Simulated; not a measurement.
**NiPt3: a trial structure relaxed**

Aim: relax NiPt3 from this start, structure listed in a database for this formula (Pm-3m, No. 221), and see where it ends.

Method: DFT r2SCAN, scalar-relativistic, plane waves, PAW.

**1. The structure to begin with**

It takes space group Pm-3m (No. 221, cubic). Conventional cell: a = 3.855 Å, b = 3.855 Å, c = 3.855 Å, α = 90.00°, β = 90.00°, γ = 90.00°. Ni (site symmetry m-3m) has 12 Pt at 2.73 Å as nearest neighbours. Pt (site symmetry 4/mmm) is surrounded by 4 Ni at 2.73 Å and 8 Pt at 2.73 Å.

Coordinates:

```xyz
4
Lattice="3.8550 0.0000 0.0000 0.0000 3.8550 0.0000 0.0000 0.0000 3.8550" Properties=species:S:1:pos:R:3 pbc="T T T"
Ni    0.0000    0.0000    0.0000
Pt    0.0000    1.9275    1.9275
Pt    1.9275    0.0000    1.9275
Pt    1.9275    1.9275    0.0000
```

**2. Probe: one point at the start**

input.yaml reads:

```yaml
crystal:
  lattice:
    - [3.8550366, 0.0, 0.0]
    - [0.0, 3.8550366, 0.0]
    - [0.0, 0.0, 3.8550366]
  atoms:
    - { symbol: Ni, position: [0.0, 0.0, 0.0], spin: 2.0 }
    - { symbol: Pt, position: [0.0, 0.5, 0.5] }
    - { symbol: Pt, position: [0.5, 0.0, 0.5] }
    - { symbol: Pt, position: [0.5, 0.5, 0.0] }
basis:
  ecutwfc: 500
kpoints:
  mp_grid: { grid: [6, 6, 6] }
hamiltonian:
  xc: r2scan
scf:
  occupations: { method: gaussian, width: 0.1 }
  lower_state_search: "off"
output:
  forces: true
  stress: true
  eigenvalues: true
  populations: true
magnetization:
  spin_polarized: true
```

Started as:

```console
> dft run input.yaml --threads 1 --pin off --max-ram 2560MiB --backend cpu --events-out ev --progress --plain --runs-dir out
```

What it wrote, shortened:

```text
[...]
this state was not tested for a lower state beside it, because the mixer in use, unlike msr1, does not test its closes by its own steps (another_mixer; see scf.mixing.algorithm and scf.lower_state_search)
SCF converged after 20 iterations
Magnetization: 1.7849 μB (36.8924 up, 35.1076 down)
Absolute magnetization: 1.9833 μB (∫|ρ↑−ρ↓|, with the PAW one-centre terms)
Spin contamination: 0.0410 ħ² per cell (⟨S²⟩ above its minimum at these occupations)
Per-site moments (μB) at R_I (Å): [(1.0194651355505713, 1.1244430401527121), (0.28184168907799595, 1.1244430401527121), (0.2818416890779962, 1.1244430401527121), (0.2818416890779967, 1.1244430401527121)]
Free energy (F): -43455.981313 eV
[...]
E sigma→0 (E₀):  -43455.966166 eV
Entropy (-TS):   -0.030294 eV (-7.573 meV/atom)
Fermi energy:    21.699565 eV
[...]
--- Forces (eV/Å), atoms counted from 1 ---
  atom   1  Ni    -0.00000000    -0.00000000     0.00000000
  atom   2  Pt     0.00000000    -0.00000000    -0.00000000
  atom   3  Pt     0.00000000    -0.00000000    -0.00000000
  atom   4  Pt     0.00000000     0.00000000     0.00000000
[...]
--- Stress (GPa, compression-positive) ---
       -0.498108       0.000000      -0.000000
        0.000000      -0.498108       0.000000
        0.000000       0.000000      -0.498108
  P = ⅓ Tr σ = -0.4981 GPa (-4.981 kbar)
--- Band table (eV; the first three rows and the last of 40) ---
[...]
--- Löwdin populations: 4 sites ---
  site symbol       q [e]    m [muB]
     0     Ni     17.5015     0.9657
     1     Pt     17.9513     0.2946
     2     Pt     17.9513     0.2946
     3     Pt     17.9513     0.2946
  spilling = 0.008952 (of n_electrons = 72.000000)
```

Run time: 33 s. Hardware: 1 thread of Arm Neoverse V1, shared host; peak memory 0.51 GiB.

Site by site:

```
atom  moment in the atom's sphere (μB)  Löwdin electrons
 Ni1                              1.02             17.50
 Pt2                              0.28             17.95
 Pt3                              0.28             17.95
 Pt4                              0.28             17.95
```

The Löwdin counts miss 0.64 of the 72 electrons, which the atomic orbitals do not span, so they are no charges.

The probe gives pressure -0.5 GPa, largest force 0.00 eV/Å, gap on this mesh none (metal). By this gap the next run takes a mesh of 12×12×12.

**3. Relaxing cell and atoms**

input.yaml reads:

```yaml
crystal:
  lattice:
    - [3.8550366, 0.0, 0.0]
    - [0.0, 3.8550366, 0.0]
    - [0.0, 0.0, 3.8550366]
  atoms:
    - { symbol: Ni, position: [0.0, 0.0, 0.0], spin: 1.12 }
    - { symbol: Pt, position: [0.0, 0.5, 0.5], spin: 0.31 }
    - { symbol: Pt, position: [0.5, 0.0, 0.5], spin: 0.31 }
    - { symbol: Pt, position: [0.5, 0.5, 0.0], spin: 0.31 }
basis:
  ecutwfc: 500
kpoints:
  mp_grid: { grid: [12, 12, 12] }
hamiltonian:
  xc: r2scan
scf:
  occupations: { method: gaussian, width: 0.1 }
output:
  forces: true
  stress: true
  eigenvalues: true
  populations: true
magnetization:
  spin_polarized: true
relax:
  adjacent_minimum: "off"
  f_tol: 0.01
  max_steps: 80
  cell: { stress_tol: 0.05 }
```

Started as:

```console
> dft run input.yaml --threads 1 --pin off --max-ram 2560MiB --backend cpu --events-out ev --progress --plain --runs-dir out
```

What it wrote:

```text
Warning: RAYON_NUM_THREADS=1 ignored (pool sized by the plan → 1); use --threads N
Engine: dft, aarch64-unknown-linux-gnu
Pseudopotentials: kind: paw
Pseudopotential: Ni, paw, valence charge 18, recommended cutoff 500 eV (meta_gga), Ni.paw
Pseudopotential: Pt, paw, valence charge 18, recommended cutoff 500 eV (meta_gga), Pt.paw
Functional definition: r2SCAN
  parameter k0 = 0.174
  parameter k1 = 0.065
  parameter a1 = 4.9479
  exchange = r2scan_x(k0 = k0, k1 = k1, a1 = a1)
  correlation = r2scan_c
Crystal: 4 atoms, lattice volume = 57.291 Å³
Basis set: ecut = 500 eV, 1419 PW (Γ), exchange–correlation on 120×120×120 points (64 copies of the dense FFT grid, shifted against one another)
Bands: 45, of which v1, the nominal top of the filled ones, is band 36 counted from 1 (35 counted from 0)
Symmetry: 48 space group operations
Space group: Pm-3m (ITA 221), of the structure as read, at distance tolerance 3.9e-5 Å
Magnetic group: BNS 221.92 (UNI 1594), of the structure as read, at distance tolerance 3.9e-5 Å
k-points: 84 of 1728
Non-local potential: Ni, projectors of the file, l = 0: 3, l = 1: 2, l = 2: 3, l = 3: 1
Non-local potential: Pt, projectors of the file, l = 0: 3, l = 1: 2, l = 2: 2, l = 3: 1
PAW form: soft (Blöchl's): semilocal exchange-correlation on the pseudo side does not see the compensation charge
PAW frozen core: Ni, regenerated for the run's functional (the file was generated under x = pbe(κ = 0.804, μ = 0.2195149727645171), c = pbe(β = 0.06672455060314922))
PAW frozen core: Pt, regenerated for the run's functional (the file was generated under x = pbe(κ = 0.804, μ = 0.2195149727645171), c = pbe(β = 0.06672455060314922))
PAW one-centre angular grid: Ni, 590 points (default); XC on 160 Gauss nodes
PAW one-centre angular grid: Pt, 590 points (default); XC on 160 Gauss nodes
Initial density: superposition of atomic densities (chi_scale 0.1, normalization cell)
Starting moments: Σ|m| = 2.05 μB on 4 of 4 sites
Initial wavefunctions: pseudopotential atomic-orbital guess
Functional: x = r2scan, c = r2scan; τ floored in thin density (d = 2e-4 eV/Å³)
SCF iter   1: F=—  HF=-43454.450059 eV  |F-HF|=—  |Δ(HF+E_count)|=         —  Δρ=4.10e-2 (↑4.10e-2 ↓3.96e-2)  dr2=3.90e0  dr2_τ=3.34e-2  dr2_m=2.51e-2  M=1.698 μB ∫|m|=1.769 μB  β_m=1.00  ethr=3.10e-3  ⟨swp⟩=5.8  Hψ=25022  notcnv=0  defer=37
Mixer restart at iter 1: flushing history
preconditioner: auto → Kerker (q_TF=auto, 2.834 Å⁻¹)  [metal: Δε(μ)=0.005 eV  Ē_g=10.019 eV  σ=0.100 eV  W_gap=0.03  n_scr=26 (ndim 8)  ℏωp=31.0 eV  f_vac=0.000  D(μ)=6.99/eV (n_scr^D=92)]
spin=Collinear: Kerker preconditioning applied to the charge; magnetization (m = ρ↑ − ρ↓) channel mixes plain (no charge-response kernel on spin).
SCF iter   2: F=—  HF=-43455.184298 eV  |F-HF|=—  |Δ(HF+E_count)|=   7.34e-1  Δρ=3.00e-2 (↑2.77e-2 ↓3.00e-2)  dr2=2.14e0  dr2_τ=1.31e-2  dr2_m=3.21e-3  M=1.588 μB ∫|m|=1.758 μB  β_m=0.78  ethr=3.10e-3  ⟨swp⟩=2.0  Hψ=9832  notcnv=0  defer=464  κ⁻¹=1.0e0(r=1)
SCF iter   3: F=—  HF=-43456.011215 eV  |F-HF|=—  |Δ(HF+E_count)|=   8.27e-1  Δρ=1.21e-2 (↑1.15e-2 ↓1.21e-2)  dr2=3.89e-1  dr2_τ=1.61e-3  dr2_m=1.60e-2  M=1.416 μB ∫|m|=1.718 μB  β_m=1.00  ethr=2.98e-3  ⟨swp⟩=2.5  Hψ=12254  notcnv=0  defer=463  κ⁻¹=4.6e-2(r=2)
SCF iter   4: F=—  HF=-43455.941544 eV  |F-HF|=—  |Δ(HF+E_count)|=   6.97e-2  Δρ=7.80e-3 (↑7.80e-3 ↓7.62e-3)  dr2=1.55e-1  dr2_τ=1.18e-3  dr2_m=2.01e-3  M=1.387 μB ∫|m|=1.635 μB  β_m=1.00  ethr=5.40e-4  ⟨swp⟩=2.3  Hψ=14736  notcnv=0  defer=449  κ⁻¹=1.6e-2(r=3)
SCF iter   5: F=—  HF=-43455.919960 eV  |F-HF|=—  |Δ(HF+E_count)|=         —  Δρ=6.20e-3 (↑4.21e-3 ↓6.20e-3)  dr2=3.16e-2  dr2_τ=5.03e-4  dr2_m=1.86e-3  M=1.348 μB ∫|m|=1.528 μB  β_m=1.00  ethr=2.15e-4  ⟨swp⟩=2.2  Hψ=12484  notcnv=0  defer=449
Mixer restart at iter 5: flushing history
SCF iter   6: F=—  HF=-43455.945247 eV  |F-HF|=—  |Δ(HF+E_count)|=   2.53e-2  Δρ=6.40e-3 (↑3.26e-3 ↓6.40e-3)  dr2=2.41e-2  dr2_τ=2.83e-4  dr2_m=2.36e-3  M=1.362 μB ∫|m|=1.553 μB  β_m=1.00  ethr=4.39e-5  ⟨swp⟩=2.0  Hψ=10796  notcnv=0  defer=448  κ⁻¹=1.0e0(r=1)
SCF iter   7: F=—  HF=-43455.964402 eV  |F-HF|=—  |Δ(HF+E_count)|=   1.92e-2  Δρ=5.11e-3 (↑2.76e-3 ↓5.11e-3)  dr2=1.74e-2  dr2_τ=1.76e-4  dr2_m=1.27e-3  M=1.395 μB ∫|m|=1.588 μB  β_m=1.00  ethr=3.34e-5  ⟨swp⟩=2.0  Hψ=11329  notcnv=0  defer=448  κ⁻¹=1.2e-1(r=2)
SCF iter   8: F=—  HF=-43455.987277 eV  |F-HF|=—  |Δ(HF+E_count)|=   2.29e-2  Δρ=4.59e-3 (↑1.54e-3 ↓4.59e-3)  dr2=1.24e-2  dr2_τ=8.00e-5  dr2_m=2.73e-3  M=1.540 μB ∫|m|=1.729 μB  β_m=1.00  ethr=2.41e-5  ⟨swp⟩=2.1  Hψ=14162  notcnv=0  defer=448  κ⁻¹=3.4e-2(r=3)
SCF iter   9: F=—  HF=-43455.992482 eV  |F-HF|=—  |Δ(HF+E_count)|=   5.21e-3  Δρ=2.40e-3 (↑9.39e-4 ↓2.40e-3)  dr2=3.33e-3  dr2_τ=1.80e-5  dr2_m=1.02e-3  M=1.657 μB ∫|m|=1.853 μB  β_m=1.00  ethr=1.72e-5  ⟨swp⟩=1.8  Hψ=9547  notcnv=0  defer=446  κ⁻¹=1.2e-2(r=4)
SCF iter  10: F=—  HF=-43455.993264 eV  |F-HF|=—  |Δ(HF+E_count)|=   7.81e-4  Δρ=6.92e-4 (↑4.66e-4 ↓6.92e-4)  dr2=1.47e-4  dr2_τ=1.62e-5  dr2_m=1.12e-4  M=1.704 μB ∫|m|=1.916 μB  β_m=1.00  ethr=4.63e-6  ⟨swp⟩=2.1  Hψ=12456  notcnv=0  defer=443  κ⁻¹=1.8e-3(r=5)
SCF iter  11: F=—  HF=-43455.993612 eV  |F-HF|=—  |Δ(HF+E_count)|=   3.49e-4  Δρ=6.72e-4 (↑4.83e-4 ↓6.72e-4)  dr2=8.41e-5  dr2_τ=1.96e-5  dr2_m=1.41e-4  M=1.675 μB ∫|m|=1.886 μB  β_m=1.00  ethr=2.04e-7  ⟨swp⟩=2.2  Hψ=12642  notcnv=0  defer=443  κ⁻¹=2.6e-4(r=6)
SCF iter  12: F=—  HF=-43455.994337 eV  |F-HF|=—  |Δ(HF+E_count)|=   7.24e-4  Δρ=4.30e-4 (↑3.73e-4 ↓4.30e-4)  dr2=2.50e-5  dr2_τ=8.09e-6  dr2_m=6.76e-5  M=1.614 μB ∫|m|=1.820 μB  β_m=1.00  ethr=1.17e-7  ⟨swp⟩=2.0  Hψ=13634  notcnv=0  defer=443  κ⁻¹=1.8e-4(r=7)
SCF iter  13: F=—  HF=-43455.994125 eV  |F-HF|=—  |Δ(HF+E_count)|=   2.12e-4  Δρ=2.08e-4 (↑1.71e-4 ↓2.08e-4)  dr2=8.65e-6  dr2_τ=1.66e-6  dr2_m=1.56e-5  M=1.572 μB ∫|m|=1.771 μB  β_m=1.00  ethr=3.48e-8  ⟨swp⟩=2.3  Hψ=14212  notcnv=0  defer=443  κ⁻¹=4.8e-5(r=8)
SCF iter  14: F=—  HF=-43455.994206 eV  |F-HF|=—  |Δ(HF+E_count)|=   8.14e-5  Δρ=1.06e-4 (↑9.01e-5 ↓1.06e-4)  dr2=3.07e-6  dr2_τ=5.12e-7  dr2_m=3.56e-6  M=1.593 μB ∫|m|=1.795 μB  β_m=1.00  ethr=1.20e-8  ⟨swp⟩=2.0  Hψ=13654  notcnv=0  defer=443  κ⁻¹=4.1e-5(r=8)
SCF iter  15: F=—  HF=-43455.994240 eV  |F-HF|=—  |Δ(HF+E_count)|=   3.39e-5  Δρ=3.99e-5 (↑2.87e-5 ↓3.99e-5)  dr2=8.95e-7  dr2_τ=1.51e-8  dr2_m=2.15e-7  M=1.620 μB ∫|m|=1.824 μB  β_m=1.00  ethr=4.26e-9  ⟨swp⟩=3.5  Hψ=16629  notcnv=0  defer=443  κ⁻¹=2.8e-5(r=8)
SCF iter  16: F=—  HF=-43455.994243 eV  |F-HF|=—  |Δ(HF+E_count)|=   2.73e-6  Δρ=4.73e-5 (↑1.93e-5 ↓4.73e-5)  dr2=7.61e-7  dr2_τ=1.84e-8  dr2_m=3.51e-7  M=1.627 μB ∫|m|=1.832 μB  β_m=1.00  ethr=1.24e-9  ⟨swp⟩=2.0  Hψ=13647  notcnv=0  defer=443  κ⁻¹=5.6e-6(r=8)
SCF iter  17: F=—  HF=-43455.994246 eV  |F-HF|=—  |Δ(HF+E_count)|=   2.42e-6  Δρ=1.98e-5 (↑1.39e-5 ↓1.98e-5)  dr2=2.15e-7  dr2_τ=6.79e-9  dr2_m=4.59e-8  M=1.626 μB ∫|m|=1.830 μB  β_m=1.00  ethr=1.06e-9  ⟨swp⟩=2.0  Hψ=13272  notcnv=0  defer=443  κ⁻¹=4.0e-6(r=8)
SCF iter  18: F=—  HF=-43455.994246 eV  |F-HF|=—  |Δ(HF+E_count)|=   6.56e-7  Δρ=7.83e-6 (↑7.83e-6 ↓7.53e-6)  dr2=3.63e-8  dr2_τ=1.30e-9  dr2_m=1.11e-8  M=1.624 μB ∫|m|=1.828 μB  β_m=1.00  ethr=2.98e-10  ⟨swp⟩=2.0  Hψ=13636  notcnv=0  defer=443  κ⁻¹=5.3e-5(r=8)
SCF iter  19: F=—  HF=-43455.994246 eV  |F-HF|=—  |Δ(HF+E_count)|=   8.13e-9  Δρ=7.90e-6 (↑3.78e-6 ↓7.90e-6)  dr2=1.74e-8  dr2_τ=3.86e-10  dr2_m=1.01e-8  M=1.623 μB ∫|m|=1.827 μB  β_m=1.00  ethr=5.04e-11  ⟨swp⟩=2.0  Hψ=13646  notcnv=0  defer=443  κ⁻¹=3.5e-5(r=8)
SCF iter  20: F=—  HF=-43455.994246 eV  |F-HF|=—  |Δ(HF+E_count)|=   1.13e-7  Δρ=5.79e-6 (↑1.79e-6 ↓5.79e-6)  dr2=9.81e-9  dr2_τ=1.00e-10  dr2_m=4.72e-9  M=1.623 μB ∫|m|=1.827 μB  β_m=1.00  ethr=2.42e-11  ⟨swp⟩=2.0  Hψ=13542  notcnv=0  defer=443  κ⁻¹=4.5e-6(r=8)
SCF iter  21: F=—  HF=-43455.994246 eV  |F-HF|=—  |Δ(HF+E_count)|=   6.76e-8  Δρ=1.07e-5 (↑2.93e-6 ↓1.07e-5)  dr2=8.09e-8  dr2_τ=4.07e-10  dr2_m=1.16e-8  M=1.623 μB ∫|m|=1.827 μB  β_m=1.00  ethr=1.36e-11  ⟨swp⟩=7.8  Hψ=32352  notcnv=0  κ⁻¹=8.2e-6(r=8)
SCF iter  22: F=-43455.994246 eV  HF=-43455.994246 eV  |F-HF|=3.43e-9  |Δ(HF+E_count)|=  6.40e-10  Δρ=2.89e-6 (↑1.36e-6 ↓2.89e-6)  dr2=5.66e-9  dr2_τ=6.99e-11  dr2_m=1.39e-9  M=1.623 μB ∫|m|=1.827 μB  ethr=1.36e-11  ⟨swp⟩=3.0  Hψ=19446  notcnv=0
SCF 1 converged in 22 iterations: F = -43455.994246 eV  dr2 = 5.66e-9
relax step   1: F+E_penalty+E_count = -43455.99424633 eV  Δ(F+E_penalty+E_count) = +0.000e0 eV  max|allowed force component| = 6.298e-29 eV/Å  Δτ_max = 0.0000 Å  P = -0.635 GPa  Ω = 57.291 Å³  (22 SCF iters, dr2 threshold 1.00e-7 eV, accepted)
[... 21 lines left out ...]
relax step   2: F+E_penalty+E_count = -43455.99441930 eV  Δ(F+E_penalty+E_count) = -1.730e-4 eV  max|allowed force component| = 1.519e-29 eV/Å  Δτ_max = 0.0000 Å  P = +0.670 GPa  Ω = 56.987 Å³  energy of the carried Pulay correction = +2.004e-4 eV  (14 SCF iters, dr2 threshold 4.00e-7 eV, rejected (line search))
[... 26 lines left out ...]
relax step   3: F+E_penalty+E_count = -43455.99464014 eV  Δ(F+E_penalty+E_count) = -3.938e-4 eV  max|allowed force component| = 4.865e-30 eV/Å  Δτ_max = 0.0000 Å  P = -0.003 GPa  Ω = 57.143 Å³  energy of the carried Pulay correction = +9.768e-5 eV  (22 SCF iters, accepted)
[... 28 lines left out ...]
relax step   4: F+E_penalty+E_count = -43455.99456120 eV  Δ(F+E_penalty+E_count) = +7.894e-5 eV  max|allowed force component| = 8.283e-30 eV/Å  Δτ_max = 0.0000 Å  P = -0.004 GPa  Ω = 57.143 Å³  stress off target by 4.44e-3 GPa  SCF on the basis re-selected at this cell (its energy is not comparable with the rows above)  (24 SCF iters)
basis re-selected at this cell: Δ(F+E_penalty+E_count) = +7.894e-5 eV, ΔP = -0.002 GPa vs the last step (what re-selecting the basis moved, of the pressure what is left beyond the Pulay correction that the steps carried, after the strain that the cell walked since its last selection, with what the two solves' SCF thresholds leave and, on support functions, any second-order correction that the steps lacked; it is no measure of the basis error at this ecutwfc). This SCF's stress stands 4.44e-3 GPa from its target on what of the cell is left free (relax.cell.stress_tol is 5.00e-2 GPa) and its largest allowed force component is 8.28e-30 eV/Å (relax.f_tol is 1.00e-2 eV/Å): within both
SCF converged after 24 iterations
Stability not checked: this state was not tested for a lower state beside it, because the mixer in use, unlike msr1, does not test its closes by its own steps (another_mixer; see scf.mixing.algorithm and scf.lower_state_search)
Magnetization: 1.6076 μB (36.8038 up, 35.1962 down)
Absolute magnetization: 1.8118 μB (∫|ρ↑−ρ↓|, with the PAW one-centre terms)
Spin contamination: 0.0503 ħ² per cell (⟨S²⟩ above its minimum at these occupations)
Per-site moments (μB) at R_I (Å): [(1.0230513258817435, 1.123471478756874), (0.22310665038416624, 1.123471478756874), (0.2231066503841672, 1.123471478756874), (0.22310665038416608, 1.123471478756874)]
Free energy (F): -43455.994561 eV
Harris-Foulkes:  -43455.994561 eV  (|F-HF|=0.00e0)
Internal energy: -43455.961037 eV  (E = F + TS)
E sigma→0 (E₀):  -43455.977799 eV
Entropy (-TS):   -0.033524 eV (-8.381 meV/atom)
Fermi energy:    21.763156 eV
--- Per-component energies (eV) ---
  E_band       = -763.228778
  E_kinetic    = 2195.109009
  E_local      = -8061.191199  (includes V_loc(G=0)·N_el)
  E_nonlocal   = 1250.289633
  E_hartree    = 3184.634833
  E_xc         = -829.308806
  E_vxc        = -1129.508142  (∫ρ·V_xc dr)
  E_paw        = -30087.418501  (= ΣΔE_a)
  E_vpaw       = -1460.373315  (= ΣTr[D̂ρ^β])
  E_aug_tail   = 0.000710  (compensation charges beyond the density's cutoff)
  E_vtau       = 73.175062  (kinetic-family band-sum trace: ∫τ·v_τ [+ j·A + Jᵃ·Aᵃ] dr)
  E_ewald      = -11107.082164
  E_core_change = -0.994552  (= ΣΔE_core)
  E_smearing   = -0.033524  (= −TS)
  E_closure    = 0.000000  (closes the sum)
  Σ components = -43455.994561   (vs F -43455.994561, Δ=0.00e0)
--- Forces (eV/Å), atoms counted from 1 ---
  atom   1  Ni     0.00000000     0.00000000    -0.00000000
  atom   2  Pt    -0.00000000    -0.00000000    -0.00000000
  atom   3  Pt     0.00000000    -0.00000000     0.00000000
  atom   4  Pt    -0.00000000     0.00000000    -0.00000000
  max |Σ_I F_I| component: 8.94e-30 eV/Å
--- Stress (GPa, compression-positive) ---
       -0.004441      -0.000000       0.000000
       -0.000000      -0.004441       0.000000
        0.000000       0.000000      -0.004441
  P = ⅓ Tr σ = -0.0044 GPa (-0.044 kbar)
--- Band table (eV; the first three rows and the last of 168) ---
  k-point 0 ↑: bands = ["-86.0530", "-78.9624", "-78.9134", "-78.9134", "-44.9653", "-44.9653", "-44.9653", "-32.8090", "-32.8090", "-32.8090", "-32.5110", "-32.5110", "-32.5110", "-32.3915", "-32.3915", "-32.3915", "11.4817", "14.1553", "15.1632", "15.1632", "15.1632", "15.2341", "15.2341", "18.1448", "18.1448", "18.1448", "19.9118", "19.9118", "20.8263", "20.8263", "20.8263", "21.0592", "21.0592", "21.8882", "22.4017", "22.4017", "22.4017", "23.7391", "23.7391", "23.7391", "30.9240", "30.9240", "31.7052", "33.3359", "33.3359"]
[... 3 lines left out ...]
--- Relaxed structure (3 steps of the walk, 2 accepted, 1 SCFs on fresh bases) ---
  F+E_penalty+E_count = -43455.99456120 eV   max|allowed force component| = 8.283e-30 eV/Å   (the final SCF, on the basis selected at the relaxed cell)
  cell:  # Å, volume = 57.1425 Å³
    - [3.851705702296552, -5.135813185032629e-34, 0.0]
    - [-2.5679065925163143e-34, 3.851705702296552, 2.5679065925163143e-34]
    - [0.0, 2.5679065925163143e-34, 3.851705702296552]
  atoms:
    - { symbol: Ni, position: [-1.9523823518613605e-47, 9.466096251449021e-49, -1.1832620314311275e-49] }
    - { symbol: Pt, position: [-1.479107990565021e-47, 0.5, 0.5] }
    - { symbol: Pt, position: [0.5, -4.757521183964108e-49, 0.5] }
    - { symbol: Pt, position: [0.5, 0.5, -2.009919061989331e-48] }
--- Löwdin populations: 4 sites ---
  site symbol       q [e]    m [muB]
     0     Ni     17.5048     0.9680
     1     Pt     17.9535     0.2357
     2     Pt     17.9535     0.2357
     3     Pt     17.9535     0.2357
  spilling = 0.008817 (of n_electrons = 72.000000)
```

It took 7.5 min on 1 thread of Arm Neoverse V1, shared host; peak memory 0.77 GiB.

The steps of the relaxation:

| step | energy from step 1 (eV/cell) | largest force component (eV/Å) | pressure (GPa) | volume (Å³) |
| --- | --- | --- | --- | --- |
| 1 | 0.0000 | 0.0000 | -0.64 | 57.29 |
| 2 | -0.0002 | 0.0000 | 0.67 | 56.99 |
| 3 | -0.0004 | 0.0000 | 0.00 | 57.14 |
| 4 | -0.0003 | 0.0000 | 0.00 | 57.14 |

Step 1 is the start. Step 4 repeats the geometry before it on a plane-wave basis chosen anew for that cell, so its energy need not be comparable with the rows above. Step 2 was tried and not accepted.

|  | before | after | change |
| --- | --- | --- | --- |
| a (Å) | 3.855 | 3.852 | -0.1 % |
| b (Å) | 3.855 | 3.852 | -0.1 % |
| c (Å) | 3.855 | 3.852 | -0.1 % |
| volume (Å³/atom) | 14.32 | 14.29 | -0.3 % |
| shortest distance (Å) | 2.726 | 2.724 | -0.1 % |
| space group (0.01 Å) | Pm-3m | Pm-3m | same |

Forces and stress were held to the start's 48 operations: a distortion of lower symmetry was not tested.

Site by site:

```
atom  moment in the atom's sphere (μB)  Löwdin electrons
 Ni1                              1.02             17.50
 Pt2                              0.22             17.95
 Pt3                              0.22             17.95
 Pt4                              0.22             17.95
```

The Löwdin counts miss 0.64 of the 72 electrons, which the atomic orbitals do not span, so they are no charges.

[end of part 1 of 2]
